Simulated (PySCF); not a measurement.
# BLYP/aug-cc-pVTZ run of BeH2 (beryllium dihydride)

What is the vertical ionisation energy of BeH2 (beryllium dihydride) at BLYP/aug-cc-pVTZ? Input form: a Python script.

Program for the calculation: PySCF 2.14.0.

3 further runs of the same task are left out: 3 set aside as unsound or not needed. Runs told in other sessions of the task aren't counted.

### 1 The molecule

The species is BeH2 (3 atoms), meant as a singlet with charge 0. As SMILES, `[BeH2]`. The shape comes from GFN2-xTB, which is rough for such elements, and wasn't checked as a minimum.

Bond lengths: Be1–H2 1.279 Å, Be1–H3 1.280 Å. Angles: H2–Be1–H3 179.9°.

### 2 The energy at BLYP/aug-cc-pVTZ

calc.py

```python
from pyscf import gto, dft

mol = gto.Mole()
mol.atom = 'Be 0.000610 -0.000320 0.000290; H 0.710620 0.942160 0.493580; H -0.711220 -0.941840 -0.493870'
mol.basis = 'aug-cc-pvtz'
mol.spin = 0
mol.charge = 0
mol.verbose = 4
mol.max_memory = 1860
mol.build()

ks = dft.RKS(mol)
ks.xc = 'blyp'
ks.grids.level = 5
ks.conv_tol = 1e-10
ks.kernel()
if not ks.converged:
    ks = ks.newton().run(ks.mo_coeff, ks.mo_occ)

e_tot = ks.e_tot
print(f'total energy: {e_tot:.8f} hartree')
```

Command:

```sh
$ OMP_NUM_THREADS=1 python calc.py
```

Standard output:

```text
PySCF version 2.14.0

[INPUT] num. atoms = 3
[INPUT] num. electrons = 6
[INPUT] charge = 0
[INPUT] spin (= nelec alpha-beta = 2S) = 0
[INPUT] symmetry False subgroup None
[INPUT] Mole.unit = angstrom
[INPUT] Symbol           X                Y                Z      unit          X                Y                Z       unit  Magmom
[INPUT]  1 Be     0.000610000000  -0.000320000000   0.000290000000 AA    0.001152732936  -0.000604712360   0.000548020576 Bohr   0.0
[INPUT]  2 H      0.710620000000   0.942160000000   0.493580000000 AA    1.342877178638   1.780424365520   0.932731020563 Bohr   0.0
[INPUT]  3 H     -0.711220000000  -0.941840000000  -0.493870000000 AA   -1.344011014313  -1.779819653160  -0.933279041139 Bohr   0.0

nuclear repulsion = 3.51606754795353
number of shells = 31
number of NR pGTOs = 109
number of NR cGTOs = 92
basis = aug-cc-pvtz
ecp = {}

******** <class 'pyscf.dft.rks.RKS'> ********
method = RKS
initial guess = minao
damping factor = 0
level_shift factor = 0
DIIS = <class 'pyscf.scf.diis.CDIIS'>
diis_start_cycle = 1
diis_space = 8
diis_damp = 0
SCF conv_tol = 1e-10
SCF conv_tol_grad = None
SCF max_cycles = 50
direct_scf = True
direct_scf_tol = 1e-13
XC library pyscf.dft.libxc version 7.0.0
    S. Lehtola, C. Steigemann, M. J.T. Oliveira, and M. A.L. Marques.,  SoftwareX 7, 1–5 (2018)
XC functionals = blyp
    A. D. Becke.,  Phys. Rev. A 38, 3098 (1988)
    C. Lee, W. Yang, and R. G. Parr.,  Phys. Rev. B 37, 785 (1988)
    B. Miehlich, A. Savin, H. Stoll, and H. Preuss.,  Chem. Phys. Lett. 157, 200 (1989)
radial grids:
    Treutler-Ahlrichs [JCP 102, 346 (1995); DOI:10.1063/1.469408] (M4) radial grids

becke partition: Becke, JCP 88, 2547 (1988); DOI:10.1063/1.454033
pruning grids: <function nwchem_prune>
grids dens level: 5
symmetrized grids: False
atomic radii adjust function: <function treutler_atomic_radii_adjust>
small_rho_cutoff = 0
Set gradient conv threshold to 1e-05
Initial guess from minao.
tot grids = 89200
init E= -15.729126766949
  HOMO = -0.353794700767757  LUMO = -0.0869714911905321  gap/eV = 7.26063
cycle= 1 E= -15.8853763157528  delta_E= -0.156  |g|= 0.171  |ddm|= 1.02
  HOMO = -0.240896342157008  LUMO = -0.0445072052337503  gap/eV = 5.34402
cycle= 2 E= -15.8949711979107  delta_E= -0.00959  |g|= 0.0788  |ddm|= 0.336
  HOMO = -0.278326461640701  LUMO = -0.0568401328617455  gap/eV = 6.02695
cycle= 3 E= -15.8980939182216  delta_E= -0.00312  |g|= 0.00237  |ddm|= 0.0862
  HOMO = -0.276755173027684  LUMO = -0.0560092078413106  gap/eV = 6.00680
cycle= 4 E= -15.8980968861962  delta_E= -2.97e-06  |g|= 0.000387  |ddm|= 0.00416
  HOMO = -0.27685323923132  LUMO = -0.0561010055245497  gap/eV = 6.00697
cycle= 5 E= -15.8980969447577  delta_E= -5.86e-08  |g|= 4.15e-05  |ddm|= 0.000625
  HOMO = -0.276857120283948  LUMO = -0.0560975210654532  gap/eV = 6.00717
cycle= 6 E= -15.8980969455399  delta_E= -7.82e-10  |g|= 2.67e-06  |ddm|= 5.09e-05
  HOMO = -0.276857853666362  LUMO = -0.0560981908971401  gap/eV = 6.00718
cycle= 7 E= -15.8980969455432  delta_E= -3.24e-12  |g|= 1.74e-07  |ddm|= 5.08e-06
  HOMO = -0.276857752871361  LUMO = -0.0560981311600478  gap/eV = 6.00718
Extra cycle  E= -15.8980969455431  delta_E= 5.68e-14  |g|= 8.85e-08  |ddm|= 3.13e-07
converged SCF energy = -15.8980969455431
total energy: -15.89809695 hartree
```

Wall time 3.9 s (1 thread of Arm Neoverse V1, shared host); peak memory 0.42 GiB.

### 3 The doublet cation at the same level

calc.py

```python
from pyscf import gto, dft

mol = gto.M(
    atom='''
Be     0.000610    -0.000320     0.000290
H      0.710620     0.942160     0.493580
H     -0.711220    -0.941840    -0.493870
''',
    basis='aug-cc-pvtz',
    max_memory=1860,
    spin=1,
    charge=1,
    verbose=3,
)

mf = dft.UKS(mol)
mf.xc = 'blyp'
mf.conv_tol = 1e-10
mf.grids.level = 5
mf.kernel()
if not mf.converged:
    mf = mf.newton().run(mf.mo_coeff, mf.mo_occ)

etot = mf.e_tot
print(f'total energy: {etot:.8f} hartree')
```

Command:

```sh
$ OMP_NUM_THREADS=1 python calc.py
```

Standard output:

```text
converged SCF energy = -15.4666107709647  <S^2> = 0.7575742  2S+1 = 2.0075599
total energy: -15.46661077 hartree
```

Wall time 9 s (1 thread of Arm Neoverse V1, shared host); peak memory 0.43 GiB.

### 4 Results

Level: BLYP/aug-cc-pVTZ.

| quantity | value |
| --- | --- |
| singlet BeH2: total energy | -15.89810 Eh |
| singlet BeH2: dipole moment | 0.00 D |
| singlet BeH2: HOMO energy | -7.53 eV |
| singlet BeH2: LUMO energy | -1.53 eV |
| singlet BeH2: HOMO–LUMO gap | 6.01 eV |
| doublet cation: total energy | -15.46661 Eh |
| doublet cation: HOMO energy (highest over α and β) | -16.82 eV |
| doublet cation: LUMO energy (lowest over α and β) | -16.04 eV |
| doublet cation: ⟨S²⟩ | 0.758 |
| vertical ionisation energy (to the doublet cation) | 11.741 eV |

**Reading.** Removing an electron at fixed nuclei costs 11.74 eV (1133 kJ/mol). −ε(HOMO) before ionisation, 7.53 eV, is 4.21 eV below this ionisation energy.
